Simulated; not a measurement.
The system is SiGe.

```
CELL_PARAMETERS angstrom
3.90445 0.00000 0.00000
-1.95223 3.38135 0.00000
0.00000 0.00000 6.45078
ATOMIC_POSITIONS crystal
Ge 0.33333 0.66667 0.00039
Ge 0.66667 0.33333 0.50039
Si 0.33333 0.66667 0.37461
Si 0.66667 0.33333 0.87461
```

The cell comes from a database or a generator and needn't be the stable form of this composition.

- Program: an electronic-structure code
- Task: single point
- Functional: PBE
- Potentials or basis: built-in PAW
- Cutoff: 420 eV (not typed: the program's choice for these potentials)
- k mesh: 8 × 8 × 4
- Occupations: fermi-dirac, width 0.05 eV
- Spin: no spin polarisation

On this cell: pressure 2.3 GPa; largest force 0.016 eV/Å; band gap on the k mesh 0.45 eV, indirect (least direct gap 0.47 eV).

The same run follows on a disturbed copy (atoms moved at random, drawn with an rms of 0.05 Å):

```
Ge Si
1.0
     3.90445    0.00000    0.00000
    -1.95223    3.38135    0.00000
     0.00000    0.00000    6.45078
Ge Si
2 2
Cartesian
  -0.0371 2.2254 -0.0347
  1.9233 1.1116 3.2337
  0.0362 2.2750 2.4226
  2.0160 1.1488 5.6100
```

**Question.** What changes?

**Answer.** The energy moves by +32.9 meV/atom; pressure 2.7 GPa; largest force 1.629 eV/Å; band gap on the k mesh 0.24 eV, indirect (least direct gap 0.31 eV).

Forces in eV/Å, atoms in the order of the input:
```
Ge   1.373  0.727  0.490
Ge   0.756  0.411 -0.255
Si  -0.759 -0.422 -0.400
Si  -1.370 -0.716  0.165
```

Stress tensor (GPa, compression positive):
```
3.17 0.70 2.06
0.70 2.53 1.09
2.06 1.09 2.29
```

A k mesh can miss the band edges.

Of two timed runs behind this (PBE single point; inputs of 4 atoms), the shorter needed 3.9 s of wall time and the longer 15 s, on 2 threads of Arm Neoverse V1. Launch command: `dft run input.yaml --threads 2 --pin off --max-ram 5120MiB --backend cpu --events-out ev --progress --plain --runs-dir out`. The hosts were shared with other jobs. The program was a development build.
